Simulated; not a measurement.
# LiCl: properties of a relaxed candidate

This session takes a relaxed cell of LiCl and sets out to repeat the electronic structure at other levels of theory.

Method: DFT PBE, scalar-relativistic, plane waves, PAW, unless a step names another level.

1 further run of the same task is left out (set aside as unsound or not needed).

### Step 1. The starting structure

The structure is trigonal, space group R3m (No. 160). The conventional cell has a = 10.804 Å, b = 10.804 Å, c = 3.709 Å, α = 90.00°, β = 90.00°, γ = 120.00°. Around Li (site symmetry m) lie 4 Cl at 2.35 to 2.49 Å. Cl (site symmetry m) has 4 Li at 2.35 to 2.49 Å as nearest neighbours.

Coordinates:

```cif
data_structure
_symmetry_space_group_name_H-M 'P 1'
_symmetry_Int_Tables_number 1
_cell_length_a 6.3589
_cell_length_b 6.3589
_cell_length_c 6.3589
_cell_angle_alpha 116.314
_cell_angle_beta 116.314
_cell_angle_gamma 116.314
_cell_volume 124.99
loop_
_atom_site_label
_atom_site_type_symbol
_atom_site_fract_x
_atom_site_fract_y
_atom_site_fract_z
_atom_site_occupancy
Li1 Li 0.79913 0.18647 0.79913 1
Li2 Li 0.18647 0.79913 0.79913 1
Li3 Li 0.79913 0.79913 0.18647 1
Cl1 Cl 0.19294 0.19294 0.82937 1
Cl2 Cl 0.82937 0.19294 0.19294 1
Cl3 Cl 0.19294 0.82937 0.19294 1
```

It is the end of an earlier relaxation with the same method, from a generated guess; it needn't be the stable form of this composition. At a tolerance of 0.02 Å it has space group R3m (No. 160); it has 20.83 Å³/atom, an uncorrected energy of -1.83 eV/atom over the elements and, on its mesh, gap 5.72 eV.

### Step 2. Level of theory: r2SCAN

File input.yaml:

```yaml
crystal:
  lattice:
    - [5.4018626351, 3.1187668465, 1.2364890186]
    - [-5.4018626351, 3.1187668465, 1.2364890186]
    - [0.0, -6.2375336931, 1.2364890185]
  atoms:
    - { symbol: Li, position: [0.7991333562, 0.1864739082, 0.7991333562] }
    - { symbol: Li, position: [0.1864739082, 0.7991333562, 0.7991333562] }
    - { symbol: Li, position: [0.7991333562, 0.7991333562, 0.1864739082] }
    - { symbol: Cl, position: [0.1929445374, 0.1929445374, 0.8293703045] }
    - { symbol: Cl, position: [0.8293703045, 0.1929445374, 0.1929445374] }
    - { symbol: Cl, position: [0.1929445374, 0.8293703045, 0.1929445374] }
basis:
  ecutwfc: 500
kpoints:
  mp_grid: { grid: [6, 6, 6] }
  band_path:
    path:
      - [[0.0, 0.0, 0.0], [0.5, 0.0, 0.0], [0.5, -0.5, 0.5], [0.19286438, -0.80713562, 0.19286438]]
      - [[0.19286438, 0.19286438, 0.19286438], [0.0, 0.0, 0.0], [0.5, -0.5, 0.0]]
    npoints: 14
hamiltonian:
  xc: r2scan
scf:
  occupations: { method: gaussian, width: 0.02 }
  n_extra_bands: 15
output:
  forces: true
  stress: true
  eigenvalues: true
  populations: true
  dos: { projected: true, de: 0.02, nscf_kmesh: { grid: [9, 9, 9] } }
  bader: true
  write_density: true
  write_potential: true
  elf: true
  volumetric_format: npy
```

Launch:

```
dft run input.yaml --threads 1 --pin off --max-ram 2560MiB --backend cpu --events-out ev --progress --plain --runs-dir out
```

Output:

```text
Warning: RAYON_NUM_THREADS=1 ignored (pool sized by the plan → 1); use --threads N
scf.n_extra_bands = 15 over 15 filled bands (N_el = 30.0): the run solves 30 bands
Engine: dft, aarch64-unknown-linux-gnu
Pseudopotentials: kind: paw
Pseudopotential: Li, paw, valence charge 3, recommended cutoff 500 eV (meta_gga), Li.paw
Pseudopotential: Cl, paw, valence charge 7, recommended cutoff 500 eV (meta_gga), Cl.paw
Functional definition: r2SCAN
  parameter k0 = 0.174
  parameter k1 = 0.065
  parameter a1 = 4.9479
  exchange = r2scan_x(k0 = k0, k1 = k1, a1 = a1)
  correlation = r2scan_c
Crystal: 6 atoms, lattice volume = 124.988 Å³
Basis set: ecut = 500 eV, 3167 PW (Γ), exchange–correlation on 192×192×192 points (64 copies of the dense FFT grid, shifted against one another)
Bands: 30, of which v1, the nominal top of the filled ones, is band 15 counted from 1 (14 counted from 0)
Symmetry: 6 space group operations
Space group: R3m (ITA 160), of the structure as read, at distance tolerance 5.0e-5 Å
k-points: 32 of 216 (time reversal used)
Non-local potential: Li, projectors of the file, l = 0: 3, l = 1: 2, l = 2: 1
Non-local potential: Cl, projectors of the file, l = 0: 2, l = 1: 2, l = 2: 2
PAW form: soft (Blöchl's): semilocal exchange-correlation on the pseudo side does not see the compensation charge
PAW frozen core: Cl, regenerated for the run's functional (the file was generated under x = pbe(κ = 0.804, μ = 0.2195149727645171), c = pbe(β = 0.06672455060314922))
PAW one-centre angular grid: Li, 302 points (default); XC on 327 of its mesh's 2665 points in the sphere
PAW one-centre angular grid: Cl, 302 points (default); XC on 160 Gauss nodes
Initial density: superposition of atomic densities (neutral atoms: chi_scale 0, normalization atom), corrected by the library's trained network
Initial wavefunctions: pseudopotential atomic-orbital guess
Functional: x = r2scan, c = r2scan; τ floored in thin density (d = 2e-4 eV/Å³)
SCF iter   1: F=—  HF=-3878.043244 eV  |F-HF|=—  |Δ(HF+E_count)|=         —  Δρ=4.01e-3  dr2=1.01e-2  dr2_τ=7.10e-3  ethr=1.77e-3  ⟨swp⟩=6.7  Hψ=4942  notcnv=0  defer=45
preconditioner: auto → Resta (q_TF=auto, 2.151 Å⁻¹)  ε∞=2.1  [insulator: Δε(μ)=6.394 eV  Ē_g=15.442 eV  σ=0.020 eV  W_gap=1.00  n_scr=18 (ndim 8)  ℏωp=16.3 eV  f_vac=0.066  D(μ)=0.00/eV (n_scr^D=0)  ε∞_Penn≈2.1]
SCF iter   2: F=—  HF=-3878.108996 eV  |F-HF|=—  |Δ(HF+E_count)|=   6.58e-2  Δρ=2.00e-3  dr2=2.42e-3  dr2_τ=9.90e-5  ethr=3.37e-5  ⟨swp⟩=3.0  Hψ=2028  notcnv=0  defer=314
SCF iter   3: F=—  HF=-3878.109478 eV  |F-HF|=—  |Δ(HF+E_count)|=   4.82e-4  Δρ=3.60e-4  dr2=1.15e-4  dr2_τ=1.29e-5  ethr=8.06e-6  ⟨swp⟩=3.0  Hψ=1100  notcnv=0  defer=314
SCF iter   4: F=—  HF=-3878.109528 eV  |F-HF|=—  |Δ(HF+E_count)|=   5.03e-5  Δρ=4.29e-5  dr2=1.60e-6  dr2_τ=1.13e-7  ethr=3.83e-7  ⟨swp⟩=2.0  Hψ=1126  notcnv=0  defer=314
SCF iter   5: F=—  HF=-3878.109524 eV  |F-HF|=—  |Δ(HF+E_count)|=   3.57e-6  Δρ=1.15e-5  dr2=1.83e-7  dr2_τ=2.86e-8  ethr=5.32e-9  ⟨swp⟩=2.0  Hψ=1126  notcnv=0  defer=314
SCF iter   6: F=-3878.109524 eV  HF=-3878.109524 eV  |F-HF|=5.16e-9  |Δ(HF+E_count)|=   1.51e-9  Δρ=2.06e-6  dr2=4.38e-9  dr2_τ=3.67e-10  ethr=3.33e-10  ⟨swp⟩=12.8  Hψ=6725  notcnv=0
SCF 1 converged in 6 iterations: F = -3878.109524 eV  dr2 = 4.38e-9
NSCF: frozen V_eff on 72 k-points
NSCF: frozen V_eff on 85 k-points
SCF converged after 6 iterations
Free energy (F): -3878.109524 eV
Harris-Foulkes:  -3878.109524 eV  (|F-HF|=5.16e-9)
Internal energy: -3878.109524 eV  (E = F + TS)
E sigma→0 (E₀):  -3878.109524 eV
Fermi energy:    2.629412 eV
--- Per-component energies (eV) ---
  E_band       = -378.994795
  E_kinetic    = 549.692819
  E_local      = -1214.802900  (includes V_loc(G=0)·N_el)
  E_nonlocal   = -14.808746
  E_hartree    = 381.186582
  E_xc         = -345.431223
  E_vxc        = -451.810181  (∫ρ·V_xc dr)
  E_paw        = -2065.443769  (= ΣΔE_a)
  E_vpaw       = -34.203316  (= ΣTr[D̂ρ^β])
  E_aug_tail   = -0.000174  (compensation charges beyond the density's cutoff)
  E_vtau       = 24.564676  (kinetic-family band-sum trace: ∫τ·v_τ [+ j·A + Jᵃ·Aᵃ] dr)
  E_ewald      = -1168.092895
  E_core_change = -0.409220  (= ΣΔE_core)
  E_smearing   = -0.000000  (= −TS)
  E_closure    = 0.000000  (closes the sum)
  Σ components = -3878.109524   (vs F -3878.109524, Δ=0.00e0)
--- Forces (eV/Å), atoms counted from 1 ---
  atom   1  Li     0.00231288    -0.00133534    -0.00601289
  atom   2  Li    -0.00231288    -0.00133534    -0.00601289
  atom   3  Li     0.00000000     0.00267068    -0.00601289
  atom   4  Cl    -0.00000000     0.00821558     0.00600411
  atom   5  Cl    -0.00711490    -0.00410779     0.00600411
  atom   6  Cl     0.00711490    -0.00410779     0.00600411
  max |Σ_I F_I| component: 2.63e-5 eV/Å
--- Stress (GPa, compression-positive) ---
       -0.594160      -0.000000       0.000000
       -0.000000      -0.594160      -0.000000
        0.000000      -0.000000      -0.592456
  P = ⅓ Tr σ = -0.5936 GPa (-5.936 kbar)
--- Band table (eV; the first three rows and the last of 32) ---
  k-point 0: bands = ["-44.9228", "-44.9205", "-44.9205", "-13.9758", "-13.5807", "-13.5807", "-2.7038", "-2.0234", "-2.0234", "-1.8431", "-0.9176", "-0.9176", "-0.5835", "-0.5562", "-0.5562", "5.8150", "8.9348", "8.9348", "9.2063", "10.1834", "10.3089", "10.3089", "10.3269", "11.1890", "11.1890", "12.2292", "12.4674", "12.4674", "13.7429", "13.7429"]
  k-point 1: bands = ["-44.9224", "-44.9205", "-44.9204", "-13.9095", "-13.5598", "-13.5493", "-2.5716", "-2.0686", "-1.9533", "-1.7482", "-1.2813", "-1.1962", "-1.0077", "-0.6490", "-0.6458", "6.3803", "8.7682", "9.2351", "9.3497", "9.7869", "10.1541", "10.4658", "10.8007", "11.0359", "11.0829", "12.1521", "12.4450", "12.6292", "13.7785", "13.9614"]
  k-point 2: bands = ["-44.9216", "-44.9204", "-44.9202", "-13.7571", "-13.5321", "-13.4851", "-2.3013", "-2.2172", "-2.1574", "-1.9472", "-1.6772", "-1.5147", "-1.2438", "-0.8375", "-0.8124", "7.1700", "8.2456", "8.4859", "8.8387", "9.1561", "10.6195", "11.1276", "11.1723", "11.3197", "11.6356", "12.1441", "12.8596", "13.0080", "13.6761", "13.6838"]
  k-point 31: bands = ["-44.9210", "-44.9210", "-44.9197", "-13.6056", "-13.6056", "-13.4386", "-2.5079", "-2.5079", "-2.3548", "-1.7666", "-1.6580", "-1.6580", "-0.9975", "-0.9975", "-0.7914", "7.2720", "7.2720", "7.4150", "9.8082", "9.8082", "10.6714", "10.8012", "10.8012", "11.3539", "11.3539", "11.9384", "12.3884", "14.1502", "14.1502", "14.6691"]
--- Löwdin populations: 6 sites ---
  site symbol       q [e]
     0     Li      2.2946
     1     Li      2.2946
     2     Li      2.2946
     3     Cl      7.6521
     4     Cl      7.6521
     5     Cl      7.6521
  spilling = 0.005327 (of n_electrons = 30.000000)
--- Bader charges: 6 sites ---
  site symbol  charge [e]  shift [e]
     0     Li      0.9071     0.0005
     1     Li      0.9071     0.0005
     2     Li      0.9071     0.0005
     3     Cl     -0.9071     0.0005
     4     Cl     -0.9071     0.0005
     5     Cl     -0.9071     0.0005
  estimated error of the sums over rays = 1.8e-4 e
```

It took 2 min on 1 thread of Arm Neoverse V1, shared host; peak memory 0.81 GiB.

Site by site:

```csv
atom,Löwdin electrons,Bader charge (e),Bader volume (Å³)
Li1,2.29,+0.91,3.9
Li2,2.29,+0.91,3.9
Li3,2.29,+0.91,3.9
Cl4,7.65,-0.91,36.8
Cl5,7.65,-0.91,36.8
Cl6,7.65,-0.91,36.8
```

The Löwdin counts miss 0.16 of the 30 electrons, which the atomic orbitals do not span, so they are no charges.

From bands.tsv, the levels nearest the gap at the path's corners, in eV from the valence-band top:

| point | band 12 | band 13 | band 14 | band 15 | band 16 | band 17 | band 18 | band 19 |
| --- | --- | --- | --- | --- | --- | --- | --- | --- |
| Γ | -0.36 | -0.03 | 0.00 | 0.00 | 6.37 | 9.49 | 9.49 | 9.76 |
| L | -1.00 | -0.60 | -0.41 | -0.36 | 8.12 | 8.38 | 8.61 | 8.92 |
| T | -1.10 | -0.44 | -0.44 | -0.23 | 7.83 | 7.83 | 7.97 | 10.37 |
| P0 | -0.98 | -0.95 | -0.36 | -0.36 | 8.49 | 8.58 | 8.58 | 9.27 |
| P2 | -0.98 | -0.95 | -0.36 | -0.36 | 8.49 | 8.58 | 8.58 | 9.27 |
| Γ | -0.36 | -0.03 | 0.00 | 0.00 | 6.37 | 9.49 | 9.49 | 9.76 |
| F | -0.46 | -0.30 | -0.19 | -0.01 | 7.75 | 8.06 | 8.07 | 9.68 |

Highest filled and lowest empty level along the path:

```
distance (1/Å)  highest filled (eV)  lowest empty (eV)
          0.00                 0.00               6.37
          0.26                -0.07               6.81
          0.52                -0.21               7.55
          0.78                -0.34               8.01
          0.99                -0.34               8.07
          1.16                -0.27               7.81
          1.33                -0.25               7.72
          1.49                -0.23               7.83
          1.94                -0.33               7.95
          2.38                -0.10               7.84
          2.83                -0.40               8.81
          3.12                -0.34               8.31
          3.40                -0.21               7.76
          3.68                -0.08               7.07
          3.96                 0.00               6.41
          4.16                -0.01               6.48
          4.32                -0.02               6.89
          4.49                -0.02               7.44
```

States per cell in windows of 1 eV, from dos.tsv and pdos.tsv (zero at the valence-band top):

```csv
from,to,total,Li 2s,Cl 3p
-2,-1,7.45,0.36,6.98
-1,0,9.76,0.07,9.58
0,1,0.06,0.00,0.06
1,2,0.00,0.00,0.00
2,3,0.00,0.00,0.00
3,4,0.00,0.00,0.00
4,5,0.00,0.00,0.00
5,6,0.00,0.00,0.00
6,7,0.13,0.09,0.00
7,8,1.59,0.78,0.07
8,9,3.62,1.02,0.10
9,10,3.69,0.59,0.08
10,11,3.08,0.50,0.07
```

Below -2 eV lie 13 or so more states.

The maps below are laid out on this run's own conventional cell (a, b, c = 10.804, 10.804, 3.709 Å).

Density in a lattice plane of the grid's cell (edges 10.80 and 10.80 Å, at 0.072 of the third edge), which holds Cl.

Values in e/Å³, 12 rows by 12 columns:
```
0.07 1.32 1.73 0.23 0.03 0.18 0.18 0.03 0.23 1.55 1.35 0.07
0.35 1.73 0.92 0.05 0.04 0.11 0.04 0.05 0.92 1.73 0.35 0.04
0.16 0.23 0.05 0.01 0.01 0.01 0.01 0.05 0.23 0.17 0.15 0.17
0.02 0.03 0.04 0.01 0.00 0.01 0.04 0.03 0.02 0.05 0.14 0.05
0.04 0.18 0.11 0.01 0.01 0.11 0.18 0.04 0.04 0.19 0.19 0.04
0.12 0.18 0.04 0.01 0.04 0.18 0.12 0.05 0.05 0.11 0.05 0.05
0.04 0.03 0.05 0.05 0.03 0.04 0.05 0.02 0.02 0.02 0.01 0.05
0.02 0.23 0.92 0.23 0.02 0.04 0.05 0.02 0.00 0.02 0.05 0.04
0.16 1.55 1.73 0.17 0.05 0.19 0.11 0.02 0.02 0.12 0.19 0.05
0.35 1.35 0.35 0.15 0.14 0.19 0.05 0.01 0.05 0.19 0.14 0.15
0.07 0.07 0.04 0.17 0.05 0.04 0.05 0.05 0.04 0.05 0.15 0.04
0.01 0.07 0.35 0.16 0.02 0.04 0.12 0.04 0.02 0.16 0.35 0.07
```
Columns run along the first of these edges and rows up along the second, over one cell in 12 and 12 even steps from the bottom left corner. Atoms in the plane (fractional): Cl at (0.12, 0.24), Cl at (0.76, 0.88), Cl at (0.12, 0.88).

ELF in the same plane.

Ten even steps from ' ' (0.00) to '@' (0.89):
```
  **@@@@@@@@%%::  ::**####++..  --%%@@@@@@@@++  
**@@@@==%%@@##    ==####**--  ::%%@@++**@@%%::  
@@@@##**@@%%--  ::++****--  ..##@@%%++@@@@**  ::
@@@@@@@@%%==    ::--==::    --%%@@@@@@@@==    ::
**%%##++::                  ..++##%%**..  ++  ..
....                            ....            
    ..----::        ..----::        ::======..  
  ==****++--      ::++****++..    ==######++..  
--##%%##++::    ..==######==    ::**####**--    
--####++::      ::++####--      --++++++--      
--==--          ..--++::  ..    ::--::..    ..  
      ..==++--                                  
    ++%%@@@@##::      ......          ......    
..##@@@@@@@@%%::  ..==++++--..      ::++++==::  
**@@%%--%%@@**  ..++####++--      --++####++..  
@@@@%%%%@@%%..  ..######++::    ::++####**..  ..
@@@@@@@@%%  ::....****++..      --**##++  --  ::
**##**--    ::  ..--::    ..    ..--::  ..::  ..
        ....                            ....    
    ==%%@@@@**::    ..------..    ::**@@@@%%==  
```
Columns run along the first of these edges and rows up along the second, over one cell in 24 and 20 even steps from the bottom left corner. Atoms in the plane (fractional): Cl at (0.12, 0.24), Cl at (0.76, 0.88), Cl at (0.12, 0.88).

Both are smooth fields of the valence electrons: close to the nuclei they are not physical.

The highest ELF values outside the cores: 0.90 in the shell around Cl, 0.8 Å from Cl.

### Step 3. Changed: xc_grid 3, dispersion d3bj, dr2_threshold 1.0e-09

File input.yaml:

```yaml
crystal:
  lattice:
    - [5.4018626351, 3.1187668465, 1.2364890186]
    - [-5.4018626351, 3.1187668465, 1.2364890186]
    - [0.0, -6.2375336931, 1.2364890185]
  atoms:
    - { symbol: Li, position: [0.7991333562, 0.1864739082, 0.7991333562] }
    - { symbol: Li, position: [0.1864739082, 0.7991333562, 0.7991333562] }
    - { symbol: Li, position: [0.7991333562, 0.7991333562, 0.1864739082] }
    - { symbol: Cl, position: [0.1929445374, 0.1929445374, 0.8293703045] }
    - { symbol: Cl, position: [0.8293703045, 0.1929445374, 0.1929445374] }
    - { symbol: Cl, position: [0.1929445374, 0.8293703045, 0.1929445374] }
basis:
  ecutwfc: 500
  xc_grid: 3
kpoints:
  mp_grid: { grid: [6, 6, 6] }
hamiltonian:
  xc: r2scan
  dispersion: d3bj
scf:
  occupations: { method: gaussian, width: 0.02 }
  convergence: { dr2_threshold: 1.0e-09 }
output:
  forces: true
  eigenvalues: true
  stress: true
```

Launch:

```
dft run input.yaml --threads 1 --pin off --max-ram 2560MiB --backend cpu --events-out ev --progress --plain --runs-dir out
```

Output, shortened:

```text
Warning: the engine holds no damping parameters fitted to this dispersion correction and functional, so the run takes those fitted to r2scan beside the three-body term, which d3bj leaves out (hamiltonian.dispersion, under Limitations)
Warning: output.stress: scf.convergence.dr2_threshold = 1e-9 eV is looser than the 6e-10 eV advised for a printed stress (1e-10 eV for each atom of the cell: 6). What an SCF threshold leaves in a stress goes as its square root, and in the free energy as the threshold itself, and one [...]
Warning: RAYON_NUM_THREADS=1 ignored (pool sized by the plan → 1); use --threads N
[...]
Pseudopotentials: kind: paw
[...]
  atom   2  Li    -0.00373887    -0.00215864    -0.00504341
  atom   3  Li     0.00000000     0.00431728    -0.00504341
  atom   4  Cl    -0.00000000     0.00585258     0.00502572
  atom   5  Cl    -0.00506848    -0.00292629     0.00502572
  atom   6  Cl     0.00506848    -0.00292629     0.00502572
[...]
--- Stress (GPa, compression-positive) ---
       -1.263613      -0.000000       0.000000
       -0.000000      -1.263613       0.000000
        0.000000       0.000000      -1.266554
  P = ⅓ Tr σ = -1.2646 GPa (-12.646 kbar)
--- Band table (eV; the first three rows and the last of 32) ---
  k-point 0: bands = ["-44.9227", "-44.9205", "-44.9205", "-13.9758", "-13.5807", "-13.5807", "-2.7038", "-2.0234", "-2.0234", "-1.8431", "-0.9176", "-0.9176", "-0.5834", "-0.5562", "-0.5562", "5.8150", "8.9348", "8.9348", "9.2063", "10.1834"]
[...]
```

Wall time 16 s (1 thread of Arm Neoverse V1, shared host); peak memory 0.55 GiB.

```csv
run,ending,energy change,pressure (GPa),gap (eV),force (eV/Å),cycles,time
step 2,converged,0,-0.6,6.37,0.01,6,2 min
variant,converged,-85.6 meV/atom (offset of the dispersion model),-1.3,6.37,0.01,7,16 s
```

Changing the numerical grids, dispersion term and convergence setting moves the energy by -85.6 meV/atom, and the pressure goes from -0.6 to -1.3 GPa.

### Step 4. Seeking the band edges over the whole zone (r2SCAN)

File input.yaml:

```yaml
crystal:
  lattice:
    - [5.4018626351, 3.1187668465, 1.2364890186]
    - [-5.4018626351, 3.1187668465, 1.2364890186]
    - [0.0, -6.2375336931, 1.2364890184]
  atoms:
    - { symbol: Li, position: [0.7991333562, 0.1864739082, 0.7991333562] }
    - { symbol: Li, position: [0.1864739082, 0.7991333562, 0.7991333562] }
    - { symbol: Li, position: [0.7991333562, 0.7991333562, 0.1864739082] }
    - { symbol: Cl, position: [0.1929445374, 0.1929445374, 0.8293703045] }
    - { symbol: Cl, position: [0.8293703045, 0.1929445374, 0.1929445374] }
    - { symbol: Cl, position: [0.1929445374, 0.8293703045, 0.1929445374] }
basis:
  ecutwfc: 500
kpoints:
  mp_grid: { grid: [6, 6, 6] }
  band_path: { path: [VBM, CBM], npoints: 2 }
hamiltonian:
  xc: r2scan
scf:
  occupations: { method: gaussian, width: 0.02 }
output:
  forces: false
  stress: false
  eigenvalues: true
checkpoint:
  read: start.run
  write: ck
  compress: false
  write_wavefunctions: false
  write_every: 100000
```

Launch:

```
dft run input.yaml --threads 1 --pin off --max-ram 2560MiB --backend cpu --events-out ev --progress --plain --runs-dir out
```

Output, shortened:

```text
Warning: RAYON_NUM_THREADS=1 ignored (pool sized by the plan → 1); use --threads N
[...]
Pseudopotentials: kind: paw
Pseudopotential: Li, paw, valence charge 3, recommended cutoff 500 eV (meta_gga), Li.paw
Pseudopotential: Cl, paw, valence charge 7, recommended cutoff 500 eV (meta_gga), Cl.paw
Functional definition: r2SCAN
[...]
Crystal: 6 atoms, lattice volume = 124.988 Å³
[...]
NSCF: frozen V_eff on 32 k-points
NSCF: frozen V_eff on 32 k-points
NSCF: frozen V_eff on 29 k-points
NSCF: frozen V_eff on 10 k-points
NSCF: frozen V_eff on 9 k-points
NSCF: frozen V_eff on 3 k-points
NSCF: frozen V_eff on 3 k-points
NSCF: frozen V_eff on 3 k-points
SCF converged after 2 iterations
Free energy (F): -3878.109524 eV
[...]
E sigma→0 (E₀):  -3878.109524 eV
Fermi energy:    2.629416 eV
[...]
--- Band table (eV; the first three rows and the last of 32) ---
[... band rows left out ...]
[...]
```

Wall time 34 s (1 thread of Arm Neoverse V1, shared host); peak memory 0.66 GiB.

start.run is the saved state of the run that this one goes on from.

[end of part 1 of 3]
